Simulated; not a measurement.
# SiGeH6 (singlet): correlated methods under varied settings at distance Ge1–H5 along a hydrogen transfer = 1.534 Å

What do other methods and options give for SiGeH6 (singlet) at this geometry, and how long do they take?

Program: an electronic-structure code, Gaussian basis. Level of theory: the settings change from run to run. These are calculated values, not measurements.

8 further runs of the same task are left out: 6 that didn't finish, 2 set aside as unsound or not needed.

**1. The system**

The geometry derives from fragments relaxed apart (PBE0/def2-TZVP) and kept rigid, so it is no stationary point. A hydrogen atom is moved between rigid fragments. No spin-orbit coupling is included. The filled d shell of Ge may be among the frozen orbitals whatever the setting's name suggests; the logs give the count.

8 atoms, charge 0, spin multiplicity 1.

Atoms are counted from 1 here; the program's logs count them from 0.

Bond lengths: Ge1–H2 1.534 Å, Ge1–H3 1.534 Å, Ge1–H4 1.534 Å, Ge1–H5 1.534 Å, Si6–H7 1.526 Å, Si6–H8 1.526 Å. Angles: H2–Ge1–H3 109.5°, H2–Ge1–H4 109.5°, H2–Ge1–H5 109.5°, H3–Ge1–H4 109.5°, H3–Ge1–H5 109.5°, H4–Ge1–H5 109.5°, H7–Si6–H8 91.2°.

**2. MP2 on UHF/STO-3G**

Input file in.yaml:

```yaml
crystal:
  periodic: [false, false, false]
  atoms:
    - {symbol: Ge, position_ang: [-1.095255, 0.016507, 0.000000]}
    - {symbol: H, position_ang: [-1.606705, 1.463106, 0.000001]}
    - {symbol: H, position_ang: [-1.606704, -0.706793, 1.252791]}
    - {symbol: H, position_ang: [-1.606705, -0.706793, -1.252792]}
    - {symbol: H, position_ang: [0.439095, 0.016507, 0.000000]}
    - {symbol: Si, position_ang: [2.748745, 0.016507, 0.000000]}
    - {symbol: H, position_ang: [3.360926, -0.857778, 1.090012]}
    - {symbol: H, position_ang: [3.360925, -0.857777, -1.090013]}
basis:
  gaussian: {orbitals: STO-3G}
magnetization: {spin_polarized: true, initial_magnetization: 0}
correlation: {method: mp2, electrons: outside_noble_gas}
accuracy: high
output: {forces: true}
```

On the command line:

```console
> dft run in.yaml --threads 1 --pin off --events-out ev --progress --plain --max-ram 2393MiB
```

The program printed, cut to the lines that bear on the results:

```text
Functional definition: HF
  name "HF"
  cite "Fock, Z. Phys. 61, 126 (1930) doi:10.1007/BF01340294"
  parent pbe
[...]
491 factors; integrals over basis functions are off by at most 1.6e-8 eV
[...]
mean field -63694.58550003 eV, -2340.7328433854 hartree, gradient 3.4e-8 eV, S^2 0.094803; 3 other end points of the search recorded, 0 dependent functions left out
19 core orbitals not correlated, not the lowest: weight in the atoms' cores, before any rotation towards them, 0.935 or more for the frozen orbitals, at most 0.029 for the correlated occupied ones
reference -63694.58550003 eV, -2340.7328433854 hartree; 7, 7 occupied and 7, 7 virtual orbitals, 491 factors
second order -2.05950876 eV of doubles, -0.00000000 eV of singles
[...]
Total energy: -63696.64500879 eV, -2340.8085289364 hartree
Atom 0 at    -1.095255     0.016507     0.000000 Å, force    -0.420804    -0.043526     0.000000 eV/Å
Atom 1 at    -1.606705     1.463106     0.000001 Å, force     0.575417    -1.594581    -0.000000 eV/Å
Atom 2 at    -1.606704    -0.706793     1.252791 Å, force     0.556882     0.785187    -1.379041 eV/Å
Atom 3 at    -1.606705    -0.706793    -1.252792 Å, force     0.556882     0.785187     1.379041 eV/Å
Atom 4 at     0.439095     0.016507     0.000000 Å, force    -1.623278    -0.079621     0.000000 eV/Å
Atom 5 at     2.748745     0.016507     0.000000 Å, force     1.293207    -0.490559    -0.000000 eV/Å
Atom 6 at     3.360926    -0.857778     1.090012 Å, force    -0.469154     0.318956    -0.833480 eV/Å
Atom 7 at     3.360925    -0.857777    -1.090013 Å, force    -0.469154     0.318956     0.833480 eV/Å
Dipole moment:    -0.034412    -0.014885     0.000000 e Å
```

Wall time 1.5 s (1 thread of Intel Xeon Platinum 8375C at 2.90GHz, shared host).

From the report: ⟨S²⟩ of the determinant 0.095 (pure singlet: 0.00).

**3. HF/6-31G**

in.yaml: that of step 2 with these lines changed.

```diff
@@ -12,6 +12,6 @@
 basis:
-  gaussian: {orbitals: STO-3G}
+  gaussian: {orbitals: 6-31G}
 magnetization: {spin_polarized: true, initial_magnetization: 0}
-correlation: {method: mp2, electrons: outside_noble_gas}
+hamiltonian: {xc: hf}
 accuracy: high
-output: {forces: true}
+output: {forces: true, orbitals: {seedname: orbitals}}
```

Launched as before.

The program printed, cut to the lines that bear on the results:

```text
Functional definition: HF
  name "HF"
  cite "Fock, Z. Phys. 61, 126 (1930) doi:10.1007/BF01340294"
  parent pbe
[...]
1094 factors; integrals over basis functions are off by at most 4.5e-9 eV
[...]
mean field -64416.87477957 eV, -2367.2764848233 hartree, gradient 2.3e-8 eV, S^2 0.217709; 2 other end points of the search recorded, 0 dependent functions left out
[...]
reference -64416.87477957 eV, -2367.2764848233 hartree; 26, 26 occupied and 28, 28 virtual orbitals, 1094 factors
Total energy: -64416.87477957 eV, -2367.2764848233 hartree
Atom 0 at    -1.095255     0.016507     0.000000 Å, force    -0.499712    -0.023984     0.000000 eV/Å
Atom 1 at    -1.606705     1.463106     0.000001 Å, force     0.067303     0.000502     0.000000 eV/Å
Atom 2 at    -1.606704    -0.706793     1.252791 Å, force     0.010196    -0.024196     0.021852 eV/Å
Atom 3 at    -1.606705    -0.706793    -1.252792 Å, force     0.010196    -0.024196    -0.021852 eV/Å
Atom 4 at     0.439095     0.016507     0.000000 Å, force    -0.133234    -0.149685    -0.000000 eV/Å
Atom 5 at     2.748745     0.016507     0.000000 Å, force     0.997956     0.496138    -0.000000 eV/Å
Atom 6 at     3.360926    -0.857778     1.090012 Å, force    -0.226352    -0.137289     0.345622 eV/Å
Atom 7 at     3.360925    -0.857777    -1.090013 Å, force    -0.226352    -0.137289    -0.345622 eV/Å
Dipole moment:    -0.147516    -0.064929     0.000000 e Å
```

Run time: 4.5 s. Hardware: 1 thread of Intel Xeon Platinum 8375C at 2.90GHz, shared host.

From the report: ⟨S²⟩ of the determinant 0.218 (pure singlet: 0.00).

**4. CCSD/cc-pVDZ**

in.yaml: that of step 3 with these lines changed.

```diff
@@ -12,6 +12,7 @@
 basis:
-  gaussian: {orbitals: 6-31G}
+  gaussian: {orbitals: cc-pVDZ}
 magnetization: {spin_polarized: true, initial_magnetization: 0}
-hamiltonian: {xc: hf}
+hamiltonian: {xc: {name: PBE0}}
+correlation: {method: ccsd, electrons: outside_noble_gas}
 accuracy: high
-output: {forces: true, orbitals: {seedname: orbitals}}
+scf: {lower_state_search: off}
```

Same command.

The program printed, cut to the lines that bear on the results:

```text
Functional definition: PBE0
  name "PBE0"
  cite "Adamo & Barone, J. Chem. Phys. 110, 6158 (1999) doi:10.1063/1.478522"
  cite "Perdew, Burke & Ernzerhof, Phys. Rev. Lett. 77, 3865 (1996) doi:10.1103/PhysRevLett.77.3865"
  parent pbe
[...]
1679 factors; integrals over basis functions are off by at most 4.4e-9 eV
[...]
mean field -64479.06355439 eV, -2369.5618801450 hartree, gradient 6.9e-8 eV, S^2 0.000000; 0 other end points of the search recorded, 0 dependent functions left out
19 core orbitals not correlated: weight in the atoms' cores, before any rotation towards them, 0.999 or more for the frozen orbitals, at most 0.000 for the correlated occupied ones
reference -64426.56335921 eV, -2367.6325335580 hartree; 7, 7 occupied and 49, 49 virtual orbitals, 1679 factors
second order -5.84707998 eV of doubles, -0.25293762 eV of singles
cycle   1  -7.08523085 eV  change   -9.9e-1 eV  update   7.5e-2
[...]
cycle  24  -7.47347865 eV  change   8.7e-10 eV  update  9.1e-10
Total energy: -64434.03683787 eV, -2367.9071788329 hartree
Checks for a lower state left out: stability, starts, cluster_reference, orbital_swaps, neighbouring_geometries, increment
```

It took 13 s on 1 thread of Intel Xeon Platinum 8375C at 2.90GHz, shared host; peak memory 0.38 GiB.

From the report: ⟨S²⟩ of the determinant 0.000 (pure singlet: 0.00); correlation -7.4735 eV; T1 0.018; largest double amplitude 0.09. The orbitals are Kohn-Sham ones, so correlation energy and T1 don't compare with those on Hartree-Fock orbitals.

**5. CCSD(T)/6-31G**

in.yaml: that of step 4 with these lines changed.

```diff
@@ -12,7 +12,8 @@
 basis:
-  gaussian: {orbitals: cc-pVDZ}
+  gaussian: {orbitals: 6-31G}
 magnetization: {spin_polarized: true, initial_magnetization: 0}
-hamiltonian: {xc: {name: PBE0}}
-correlation: {method: ccsd, electrons: outside_noble_gas}
+hamiltonian: {xc: {name: B3LYP}}
+correlation: {method: ccsd_t, electrons: outside_noble_gas}
 accuracy: high
-scf: {lower_state_search: off}
+scf: {lower_state_search: light}
+output: {forces: true}
```

The command is unchanged.

The program printed, cut to the lines that bear on the results:

```text
Functional definition: B3LYP
  name "B3LYP"
  cite "Stephens, Devlin, Chabalowski & Frisch, J. Phys. Chem. 98, 11623 (1994) doi:10.1021/j100096a001"
  cite "Becke, Phys. Rev. A 38, 3098 (1988) doi:10.1103/PhysRevA.38.3098"
  cite "Lee, Yang & Parr, Phys. Rev. B 37, 785 (1988) doi:10.1103/PhysRevB.37.785"
  cite "Vosko, Wilk & Nusair, Can. J. Phys. 58, 1200 (1980) doi:10.1139/p80-159"
[...]
1094 factors; integrals over basis functions are off by at most 4.5e-9 eV
[...]
mean field -64481.86539121 eV, -2369.6648457487 hartree, gradient 2.6e-8 eV, S^2 0.000000; 2 other end points of the search recorded, 0 dependent functions left out
19 core orbitals not correlated: weight in the atoms' cores, before any rotation towards them, 0.997 or more for the frozen orbitals, at most 0.001 for the correlated occupied ones
[...]
cycle  24  -4.46092201 eV  change  -2.0e-10 eV  update   1.4e-9
perturbative correction -0.05743981 eV, -0.0021108740 hartree
[...]
Total energy: -64420.88770316 eV, -2367.4239570450 hartree
Atom 0 at    -1.095255     0.016507     0.000000 Å, force    -0.404968    -0.049007     0.000000 eV/Å
Atom 1 at    -1.606705     1.463106     0.000001 Å, force    -0.060976     0.387938     0.000000 eV/Å
Atom 2 at    -1.606704    -0.706793     1.252791 Å, force    -0.130271    -0.215832     0.355146 eV/Å
Atom 3 at    -1.606705    -0.706793    -1.252792 Å, force    -0.130271    -0.215832    -0.355146 eV/Å
Atom 4 at     0.439095     0.016507     0.000000 Å, force     0.344325    -0.125239     0.000000 eV/Å
Atom 5 at     2.748745     0.016507     0.000000 Å, force     0.289067     1.278507     0.000000 eV/Å
Atom 6 at     3.360926    -0.857778     1.090012 Å, force     0.046548    -0.530267     0.627467 eV/Å
Atom 7 at     3.360925    -0.857777    -1.090013 Å, force     0.046548    -0.530267    -0.627467 eV/Å
Dipole moment:    -0.130591    -0.097574    -0.000000 e Å
```

Wall time 27 s (1 thread of Intel Xeon Platinum 8375C at 2.90GHz, shared host); peak memory 0.28 GiB.

From the report: ⟨S²⟩ of the determinant 0.000 (pure singlet: 0.00); correlation -4.5184 eV; T1 0.018; largest double amplitude 0.09. The orbitals are Kohn-Sham ones, so correlation energy and T1 don't compare with those on Hartree-Fock orbitals.

**6. All runs side by side**

```
                            level         correlated  functions  energy (eV)   time
                MP2 on UHF/STO-3G  outside noble gas         33  -63696.6450  1.5 s
                         HF/6-31G                            54  -64416.8748  4.5 s
  CCSD/cc-pVDZ (on PBE0 orbitals)  outside noble gas         75  -64434.0368   13 s
CCSD(T)/6-31G (on B3LYP orbitals)  outside noble gas         54  -64420.8877   27 s
```

**7. Results**

```
quantity                                    value
    runs                                        4
quickest                 MP2 on UHF/STO-3G, 1.5 s
 slowest  CCSD(T)/6-31G (on B3LYP orbitals), 27 s
```

What this shows: Total energies in different bases, with other cores or another treatment of relativity can't be set against each other. CCSD(T)/6-31G (on B3LYP orbitals) took 18 times as long as MP2 on UHF/STO-3G; the jobs differ in more than the method.
